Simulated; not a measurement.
# HfO2: relaxing cell and atoms, relaxing the atoms and nudged elastic band

Aim: for HfO2, 3 runs in a chain (relaxing cell and atoms, relaxing the atoms and nudged elastic band).

Computed with an electronic-structure code (DFT PBE, scalar-relativistic, plane waves, PAW, unless a step's input says otherwise).

### 1 Starting point

It takes space group Pca2_1 (No. 29, orthorhombic). Conventional cell: a = 5.219 Å, b = 5.005 Å, c = 5.033 Å, α = 90.00°, β = 90.00°, γ = 90.00°. Hf (site symmetry 1) has 7 O at 2.02 to 2.23 Å as nearest neighbours. Around O (site symmetry 1) lie 3 Hf at 2.02 to 2.13 Å. O (site symmetry 1) has 4 Hf at 2.11 to 2.23 Å as nearest neighbours.

Coordinates:

```cif
data_structure
_symmetry_space_group_name_H-M 'P 1'
_symmetry_Int_Tables_number 1
_cell_length_a 5.2195
_cell_length_b 5.0048
_cell_length_c 5.0327
_cell_angle_alpha 90.000
_cell_angle_beta 90.000
_cell_angle_gamma 90.000
_cell_volume 131.46
loop_
_atom_site_label
_atom_site_type_symbol
_atom_site_fract_x
_atom_site_fract_y
_atom_site_fract_z
_atom_site_occupancy
Hf1 Hf 0.03301 0.26748 0.24144 1
Hf2 Hf 0.46699 0.26748 0.74144 1
Hf3 Hf 0.53301 0.73252 0.24144 1
Hf4 Hf 0.96699 0.73252 0.74144 1
O1 O 0.36787 0.07135 0.37927 1
O2 O 0.13213 0.07135 0.87927 1
O3 O 0.73395 0.46012 0.49229 1
O4 O 0.76605 0.46012 0.99229 1
O5 O 0.26605 0.53988 0.99229 1
O6 O 0.23395 0.53988 0.49229 1
O7 O 0.86787 0.92865 0.37927 1
O8 O 0.63213 0.92865 0.87927 1
```

The structure rests on an entry of the Materials Project (structure only); cell or positions may have been set otherwise for this series.

### 2 Relaxing cell and atoms: HfO2, no spin

input.yaml reads:

```yaml
crystal:
  lattice:
    - [5.21946336, 0.0, 0.0]
    - [0.0, 5.00476369, 0.0]
    - [0.0, 0.0, 5.03268505]
  atoms:
    - { symbol: Hf, position: [0.033006, 0.26747918, 0.24144035] }
    - { symbol: Hf, position: [0.466994, 0.26747918, 0.74144035] }
    - { symbol: Hf, position: [0.533006, 0.73252082, 0.24144035] }
    - { symbol: Hf, position: [0.966994, 0.73252082, 0.74144035] }
    - { symbol: O, position: [0.36787255, 0.0713546, 0.37926726] }
    - { symbol: O, position: [0.13212745, 0.0713546, 0.87926726] }
    - { symbol: O, position: [0.73394852, 0.46011695, 0.49229239] }
    - { symbol: O, position: [0.76605148, 0.46011695, 0.99229239] }
    - { symbol: O, position: [0.26605148, 0.53988305, 0.99229239] }
    - { symbol: O, position: [0.23394852, 0.53988305, 0.49229239] }
    - { symbol: O, position: [0.86787255, 0.9286454, 0.37926726] }
    - { symbol: O, position: [0.63212745, 0.9286454, 0.87926726] }
scf:
  occupations: { method: fixed }
output:
  forces: true
  stress: true
  eigenvalues: true
hamiltonian:
  xc: pbe
kpoints:
  mp_grid: { grid: [4, 4, 4] }
relax:
  f_tol: 0.005
  cell: { stress_tol: 0.05 }
```

Launch:

```console
dft run input.yaml --threads 8 --pin off --max-ram 16384MiB --backend cpu --events-out ev --progress --plain --runs-dir out
```

What it wrote:

```text
Warning: RAYON_NUM_THREADS=8 ignored (pool sized by the plan → 8); use --threads N
Engine: dft, x86_64-unknown-linux-gnu
Pseudopotentials: kind: paw
Pseudopotential: Hf, paw, valence charge 26, recommended cutoff 420 eV (normal), Hf.paw
Pseudopotential: O, paw, valence charge 6, recommended cutoff 420 eV (normal), O.paw
Functional definition: PBE
  parameter kappa = 0.804
  parameter beta = 0.06672455060314922
  exchange = pbe_x(kappa = kappa, mu = beta*pi^2/3)
  correlation = pbe_c(beta = beta)
Crystal: 12 atoms, lattice volume = 131.465 Å³
Basis set: ecut = 420 eV, 2577 PW (Γ), exchange–correlation on 72×72×72 points (8 copies of the dense FFT grid, shifted against one another)
Bands: 92, of which v1, the nominal top of the filled ones, is band 76 counted from 1 (75 counted from 0)
Symmetry: 4 space group operations
Space group: Pca21 (ITA 29), of the structure as read, at distance tolerance 5.1e-5 Å
k-points: 27 of 64 (time reversal used)
Non-local potential: Hf, projectors of the file, l = 0: 3, l = 1: 2, l = 2: 2, l = 3: 3
Non-local potential: O, projectors of the file, l = 0: 2, l = 1: 2, l = 2: 1
PAW form: soft (Blöchl's): semilocal exchange-correlation on the pseudo side does not see the compensation charge
PAW one-centre angular grid: Hf, 590 points (default); XC on 64 Gauss nodes
PAW one-centre angular grid: O, 110 points (default); XC on 64 Gauss nodes
Initial density: superposition of atomic densities (neutral atoms: chi_scale 0, normalization atom), corrected by the library's trained network
Initial wavefunctions: pseudopotential atomic-orbital guess
Functional: x = pbe(κ = 0.804, μ = 0.2195149727645171), c = pbe(β = 0.06672455060314922)
SCF iter   1: F=—  HF=-67446.244034 eV  |F-HF|=—  |Δ(HF+E_count)|=         —  Δρ=3.55e-3  dr2=1.16e-2  ethr=1.77e-3  ⟨swp⟩=4.1  Hψ=6889  notcnv=0  defer=274
preconditioner: auto → Resta (q_TF=auto, 2.795 Å⁻¹)  ε∞=5.5  [insulator: Δε(μ)=4.545 eV  Ē_g=18.278 eV  n_scr=52 (ndim 8)  ℏωp=38.9 eV  f_vac=0.038  ε∞_Penn≈5.5]
SCF iter   2: F=—  HF=-67446.243912 eV  |F-HF|=—  |Δ(HF+E_count)|=   1.22e-4  Δρ=1.68e-3  dr2=1.50e-3  ethr=7.64e-6  ⟨swp⟩=2.0  Hψ=4557  notcnv=0  defer=374
SCF iter   3: F=—  HF=-67446.244482 eV  |F-HF|=—  |Δ(HF+E_count)|=   5.70e-4  Δρ=7.83e-4  dr2=4.70e-4  ethr=9.86e-7  ⟨swp⟩=2.0  Hψ=2903  notcnv=0  defer=374
SCF iter   4: F=—  HF=-67446.244728 eV  |F-HF|=—  |Δ(HF+E_count)|=   2.46e-4  Δρ=1.39e-4  dr2=2.87e-5  ethr=3.09e-7  ⟨swp⟩=2.0  Hψ=3923  notcnv=0  defer=374
SCF iter   5: F=—  HF=-67446.244989 eV  |F-HF|=—  |Δ(HF+E_count)|=   2.60e-4  Δρ=8.54e-5  dr2=7.69e-6  ethr=1.89e-8  ⟨swp⟩=2.0  Hψ=4275  notcnv=0  defer=258
SCF iter   6: F=—  HF=-67446.244987 eV  |F-HF|=—  |Δ(HF+E_count)|=   1.49e-6  Δρ=3.47e-5  dr2=1.60e-6  ethr=5.06e-9  ⟨swp⟩=2.0  Hψ=3518  notcnv=0  defer=258
SCF iter   7: F=—  HF=-67446.244988 eV  |F-HF|=—  |Δ(HF+E_count)|=   4.33e-7  Δρ=1.03e-5  dr2=1.40e-7  ethr=1.05e-9  ⟨swp⟩=2.0  Hψ=3846  notcnv=0  defer=258
SCF iter   8: F=-67446.244988 eV  HF=-67446.244988 eV  |F-HF|=8.09e-9  |Δ(HF+E_count)|=   1.26e-8  Δρ=3.14e-6  dr2=1.36e-8  ethr=6.58e-11  ⟨swp⟩=11.3  Hψ=11600  notcnv=0
SCF 1 converged in 8 iterations: F = -67446.244988 eV  dr2 = 1.36e-8
relax step   1: F+E_penalty+E_count = -67446.24498756 eV  Δ(F+E_penalty+E_count) = +0.000e0 eV  max|allowed force component| = 8.949e-2 eV/Å  Δτ_max = 0.0000 Å  P = +9.757 GPa  Ω = 131.465 Å³  (8 SCF iters, dr2 threshold 1.00e-7 eV, accepted)
[... from here on, the SCF cycles and remarks between the steps are left out ...]
relax step   2: F+E_penalty+E_count = -67446.35370566 eV  Δ(F+E_penalty+E_count) = -1.087e-1 eV  max|allowed force component| = 5.125e-2 eV/Å  Δτ_max = 0.0074 Å  P = -1.857 GPa  Ω = 137.381 Å³  energy of the carried Pulay correction = -2.992e-2 eV  (7 SCF iters, dr2 threshold 1.20e-6 eV, accepted)
relax step   3: F+E_penalty+E_count = -67446.36468407 eV  Δ(F+E_penalty+E_count) = -1.098e-2 eV  max|allowed force component| = 3.570e-2 eV/Å  Δτ_max = 0.0049 Å  P = -0.141 GPa  Ω = 136.459 Å³  energy of the carried Pulay correction = -2.535e-2 eV  (6 SCF iters, dr2 threshold 1.20e-6 eV, accepted)
relax step   4: F+E_penalty+E_count = -67446.36266733 eV  Δ(F+E_penalty+E_count) = +2.017e-3 eV  max|allowed force component| = 7.613e-2 eV/Å  Δτ_max = 0.0172 Å  P = -0.081 GPa  Ω = 136.667 Å³  energy of the carried Pulay correction = -2.638e-2 eV  (6 SCF iters, dr2 threshold 2.40e-7 eV, rejected (line search))
relax step   5: F+E_penalty+E_count = -67446.36596232 eV  Δ(F+E_penalty+E_count) = -1.278e-3 eV  max|allowed force component| = 1.986e-2 eV/Å  Δτ_max = 0.0084 Å  P = +0.155 GPa  Ω = 136.419 Å³  energy of the carried Pulay correction = -2.514e-2 eV  (10 SCF iters, accepted)
relax step   6: F+E_penalty+E_count = -67446.36600414 eV  Δ(F+E_penalty+E_count) = -4.182e-5 eV  max|allowed force component| = 2.384e-2 eV/Å  Δτ_max = 0.0163 Å  P = -0.023 GPa  Ω = 136.663 Å³  energy of the carried Pulay correction = -2.636e-2 eV  (6 SCF iters, dr2 threshold 4.03e-7 eV, accepted)
relax step   7: F+E_penalty+E_count = -67446.36621182 eV  Δ(F+E_penalty+E_count) = -2.077e-4 eV  max|allowed force component| = 1.120e-3 eV/Å  Δτ_max = 0.0027 Å  P = -0.002 GPa  Ω = 136.642 Å³  energy of the carried Pulay correction = -2.626e-2 eV  (6 SCF iters, dr2 threshold 3.55e-8 eV, accepted)
relax step   8: F+E_penalty+E_count = -67446.39839630 eV  Δ(F+E_penalty+E_count) = -3.218e-2 eV  max|allowed force component| = 2.982e-3 eV/Å  Δτ_max = 0.0000 Å  P = +0.387 GPa  Ω = 136.642 Å³  stress off target by 3.98e-1 GPa  SCF on the basis re-selected at this cell (its energy is not comparable with the rows above)  (7 SCF iters)
relax step   9: F+E_penalty+E_count = -67446.39749624 eV  Δ(F+E_penalty+E_count) = +9.001e-4 eV  max|allowed force component| = 1.102e-3 eV/Å  Δτ_max = 0.0020 Å  P = +0.019 GPa  Ω = 136.882 Å³  energy of the carried Pulay correction = -1.196e-3 eV  (4 SCF iters, dr2 threshold 3.97e-7 eV, accepted)
relax step  10: F+E_penalty+E_count = -67446.39848618 eV  Δ(F+E_penalty+E_count) = -9.899e-4 eV  max|allowed force component| = 9.486e-4 eV/Å  Δτ_max = 0.0000 Å  P = +0.025 GPa  Ω = 136.882 Å³  stress off target by 2.75e-2 GPa  SCF on the basis re-selected at this cell (its energy is not comparable with the rows above)  (7 SCF iters)
basis re-selected at this cell: Δ(F+E_penalty+E_count) = -9.899e-4 eV, ΔP = +0.006 GPa vs the last step (what re-selecting the basis moved, of the pressure what is left beyond the Pulay correction that the steps carried, after the strain that the cell walked since its last selection, with what the two solves' SCF thresholds leave and, on support functions, any second-order correction that the steps lacked; it is no measure of the basis error at this ecutwfc). This SCF's stress stands 2.75e-2 GPa from its target on what of the cell is left free (relax.cell.stress_tol is 5.00e-2 GPa) and its largest allowed force component is 9.49e-4 eV/Å (relax.f_tol is 5.00e-3 eV/Å): within both
SCF converged after 7 iterations
Free energy (F): -67446.398486 eV
Harris-Foulkes:  -67446.398486 eV  (|F-HF|=2.91e-11)
Internal energy: -67446.398486 eV  (E = F + TS)
E sigma→0 (E₀):  -67446.398486 eV
Fermi energy:    14.475887 eV
--- Per-component energies (eV) ---
  E_band       = 48.840667
  E_kinetic    = 3083.618073
  E_local      = -23826.658965  (includes V_loc(G=0)·N_el)
  E_nonlocal   = -4588.627235
  E_hartree    = 10890.718064
  E_xc         = -1790.022795
  E_vxc        = -1817.719155  (∫ρ·V_xc dr)
  E_paw        = -28972.322877  (= ΣΔE_a)
  E_vpaw       = 5416.771887  (= ΣTr[D̂ρ^β])
  E_aug_tail   = 0.019796  (compensation charges beyond the density's cutoff)
  E_ewald      = -22243.122547
  E_smearing   = -0.000000  (= −TS)
  E_closure    = 0.000000  (closes the sum)
  Σ components = -67446.398486   (vs F -67446.398486, Δ=0.00e0)
--- Forces (eV/Å), atoms counted from 1 ---
  atom   1  Hf     0.00034347     0.00094855    -0.00058625
  atom   2  Hf    -0.00034347     0.00094855    -0.00058625
  atom   3  Hf     0.00034347    -0.00094855    -0.00058625
  atom   4  Hf    -0.00034347    -0.00094855    -0.00058625
  atom   5  O     -0.00011905     0.00027624     0.00049813
  atom   6  O      0.00011905     0.00027624     0.00049813
  atom   7  O     -0.00040990    -0.00067978     0.00008826
  atom   8  O      0.00040990    -0.00067978     0.00008826
  atom   9  O      0.00040990     0.00067978     0.00008826
  atom  10  O     -0.00040990     0.00067978     0.00008826
  atom  11  O     -0.00011905    -0.00027624     0.00049813
  atom  12  O      0.00011905    -0.00027624     0.00049813
  max |Σ_I F_I| component: 5.56e-7 eV/Å
--- Stress (GPa, compression-positive) ---
        0.027475       0.000000       0.000000
        0.000000       0.024046       0.000000
        0.000000       0.000000       0.022541
  P = ⅓ Tr σ = 0.0247 GPa (0.247 kbar)
--- Band table (eV; the first three rows and the last of 27) ---
  k-point 0: bands = ["-46.0409", "-46.0241", "-46.0240", "-46.0223", "-15.0555", "-15.0304", "-15.0273", "-14.8015", "-14.7659", "-14.7420", "-14.7295", "-14.7276", "-14.7204", "-14.6224", "-14.6176", "-14.6168", "-3.5966", "-2.2510", "-2.0728", "-2.0389", "-1.6265", "-1.5556", "-1.4643", "-1.4294", "4.0728", "4.0755", "4.0795", "4.0808", "4.0826", "4.0859", "4.0867", "4.0879", "4.0891", "4.0928", "4.0954", "4.0963", "4.0977", "4.1015", "4.1036", "4.1046", "4.1083", "4.1086", "4.1100", "4.1140", "4.1198", "4.1236", "4.1239", "4.1274", "4.1455", "4.1569", "4.1582", "4.2324", "9.0547", "9.1322", "9.2821", "9.9192", "10.0870", "10.1356", "11.3687", "11.4169", "11.4710", "11.4870", "11.9622", "12.2640", "12.3414", "12.6222", "12.6772", "12.8644", "13.0819", "13.2539", "13.3510", "13.5102", "13.7836", "14.2910", "14.4032", "14.4759", "19.3086", "19.5567", "19.7116", "20.0520", "20.1392", "20.2967", "20.3141", "20.3371", "20.6549", "21.1006", "21.5522", "21.5958", "21.8610", "21.9044", "22.6289", "22.7392"]
[... 3 lines left out ...]
--- Relaxed structure (8 steps of the walk, 7 accepted, 2 SCFs on fresh bases) ---
  F+E_penalty+E_count = -67446.39848618 eV   max|allowed force component| = 9.486e-4 eV/Å   (the final SCF, on the basis selected at the relaxed cell)
  cell:  # Å, volume = 136.8817 Å³
    - [5.293601301816498, 0.0, 0.0]
    - [0.0, 5.069080691373585, 0.0]
    - [0.0, 0.0, 5.101114053983855]
  atoms:
    - { symbol: Hf, position: [0.03259935200033249, 0.2663013778720643, 0.24000390362416046] }
    - { symbol: Hf, position: [0.4674006479996676, 0.2663013778720643, 0.7400039036241604] }
    - { symbol: Hf, position: [0.5325993520003325, 0.7336986221279357, 0.24000390362416046] }
    - { symbol: Hf, position: [0.9674006479996674, 0.7336986221279357, 0.7400039036241604] }
    - { symbol: O, position: [0.3654163403669749, 0.0676163435694976, 0.38315404902894634] }
    - { symbol: O, position: [0.13458365963302507, 0.0676163435694976, 0.8831540490289462] }
    - { symbol: O, position: [0.7292227886564748, 0.4627929094890238, 0.4898420473468932] }
    - { symbol: O, position: [0.7707772113435253, 0.4627929094890238, 0.9898420473468935] }
    - { symbol: O, position: [0.2707772113435252, 0.5372070905109763, 0.9898420473468935] }
    - { symbol: O, position: [0.2292227886564748, 0.5372070905109763, 0.4898420473468932] }
    - { symbol: O, position: [0.865416340366975, 0.9323836564305025, 0.38315404902894634] }
    - { symbol: O, position: [0.6345836596330251, 0.9323836564305025, 0.8831540490289462] }
```

Run time: 25 s. Hardware: 8 threads of Intel Xeon 6975P-C (Granite Rapids), shared host; peak memory 1 GiB.

The steps of the relaxation:

```
step  energy from step 1 (eV/cell)  largest force component (eV/Å)  pressure (GPa)  volume (Å³)
   1                        0.0000                          0.0895            9.76       131.46
   2                       -0.1087                          0.0512           -1.86       137.38
   3                       -0.1197                          0.0357           -0.14       136.46
   4                       -0.1177                          0.0761           -0.08       136.67
   5                       -0.1210                          0.0199            0.16       136.42
   6                       -0.1210                          0.0238           -0.02       136.66
   7                       -0.1212                          0.0011            0.00       136.64
   8                       -0.1534                          0.0030            0.39       136.64
   9                       -0.1525                          0.0011            0.02       136.88
  10                       -0.1535                          0.0009            0.02       136.88
```

Step 1 is the start. Steps 8, 10 each repeat the geometry before them on a plane-wave basis chosen anew, so the energy can jump there without any move. Step 4 was tried and not accepted.

|  | before | after | change |
| --- | --- | --- | --- |
| a (Å) | 5.219 | 5.294 | +1.4 % |
| b (Å) | 5.005 | 5.069 | +1.3 % |
| c (Å) | 5.033 | 5.101 | +1.4 % |
| volume (Å³/atom) | 10.96 | 11.41 | +4.1 % |
| shortest distance (Å) | 2.025 | 2.045 | +1.0 % |
| space group (0.01 Å) | Pca2_1 | Pca2_1 | same |

The run keeps the 4 symmetry operations of the start, so it could not have lowered the symmetry.

### 3 Relaxing the atoms


input.yaml reads:

```yaml
crystal:
  lattice:
    - [5.2936013018, 0.0, 0.0]
    - [0.0, 5.0690806914, 0.0]
    - [0.0, 0.0, 5.101114054]
  atoms:
    - { symbol: Hf, position: [0.033006, 0.23252082, 0.24055965] }
    - { symbol: Hf, position: [0.466994, 0.23252082, 0.74055965] }
    - { symbol: Hf, position: [0.533006, 0.76747918, 0.24055965] }
    - { symbol: Hf, position: [0.966994, 0.76747918, 0.74055965] }
    - { symbol: O, position: [0.26605148, -0.03988305, 0.48970761] }
    - { symbol: O, position: [0.23394852, -0.03988305, 0.98970761] }
    - { symbol: O, position: [0.63212745, 0.5713546, 0.60273274] }
    - { symbol: O, position: [0.86787255, 0.5713546, 1.10273274] }
    - { symbol: O, position: [0.36787255, 0.4286454, 1.10273274] }
    - { symbol: O, position: [0.13212745, 0.4286454, 0.60273274] }
    - { symbol: O, position: [0.76605148, 1.03988305, 0.48970761] }
    - { symbol: O, position: [0.73394852, 1.03988305, 0.98970761] }
scf:
  occupations: { method: fixed }
output:
  forces: true
  stress: true
  eigenvalues: true
hamiltonian:
  xc: pbe
kpoints:
  mp_grid: { grid: [4, 4, 4] }
relax:
  f_tol: 0.005
  max_steps: 60
```

Launch:

```console
dft run input.yaml --threads 8 --pin off --max-ram 16384MiB --backend cpu --events-out ev --progress --plain --runs-dir out
```

What it wrote, cut to the lines that bear on the results:

```text
Warning: output.stress: scf.convergence.dr2_threshold = 2.5e-8 eV (the default of a walk held to its f_tol) is looser than the 1.2e-9 eV advised for a printed stress (1e-10 eV for each atom of the cell: 12). What an SCF threshold leaves in a stress goes as its square root, and in the free [...]
Warning: RAYON_NUM_THREADS=8 ignored (pool sized by the plan → 8); use --threads N
[...]
Pseudopotentials: kind: paw
Pseudopotential: Hf, paw, valence charge 26, recommended cutoff 420 eV (normal), Hf.paw
Pseudopotential: O, paw, valence charge 6, recommended cutoff 420 eV (normal), O.paw
Functional definition: PBE
[...]
Crystal: 12 atoms, lattice volume = 136.882 Å³
Basis set: ecut = 420 eV, 2657 PW (Γ), exchange–correlation on 72×72×72 points (8 copies of the dense FFT grid, shifted against one another)
Bands: 92, of which v1, the nominal top of the filled ones, is band 76 counted from 1 (75 counted from 0)
Symmetry: 4 space group operations
Space group: Pca21 (ITA 29), of the structure as read, at distance tolerance 5.2e-5 Å
[...]
--- Relaxed structure (5 steps of the walk, 5 accepted, 0 SCFs on fresh bases) ---
  F+E_penalty+E_count = -67446.39848442 eV   max|allowed force component| = 1.985e-3 eV/Å
  atoms:
    - { symbol: Hf, position: [0.03264296392707462, 0.23368847759130257, 0.2420046012496443] }
    - { symbol: Hf, position: [0.46735703607292545, 0.23368847759130257, 0.7420046012496444] }
    - { symbol: Hf, position: [0.5326429639270747, 0.7663115224086974, 0.2420046012496443] }
    - { symbol: Hf, position: [0.9673570360729254, 0.7663115224086974, 0.7420046012496444] }
    - { symbol: O, position: [0.2707715421765942, -0.03721898734236532, 0.4921661227784243] }
    - { symbol: O, position: [0.22922845782340584, -0.03721898734236532, 0.9921661227784243] }
    - { symbol: O, position: [0.6345289351841376, 0.5676181807561862, 0.5988292759719315] }
    - { symbol: O, position: [0.8654710648158622, 0.5676181807561862, 1.0988292759719314] }
    - { symbol: O, position: [0.36547106481586245, 0.43238181924381375, 1.0988292759719314] }
    - { symbol: O, position: [0.13452893518413758, 0.43238181924381375, 0.5988292759719315] }
    - { symbol: O, position: [0.7707715421765943, 1.0372189873423652, 0.4921661227784243] }
    - { symbol: O, position: [0.7292284578234057, 1.0372189873423652, 0.9921661227784243] }
```

It took 11 s on 8 threads of Intel Xeon 6975P-C (Granite Rapids), shared host; peak memory 0.99 GiB.

Relaxation path:

| step | E - E(step 1) (eV/cell) | largest force component (eV/Å) |
| --- | --- | --- |
| 1 | 0.0000 | 0.0813 |
| 2 | -0.0026 | 0.0534 |
| 3 | -0.0056 | 0.0379 |
| 4 | -0.0067 | 0.0108 |
| 5 | -0.0067 | 0.0020 |

Step 1 is the start.

(Continued in part 2 of 2.)
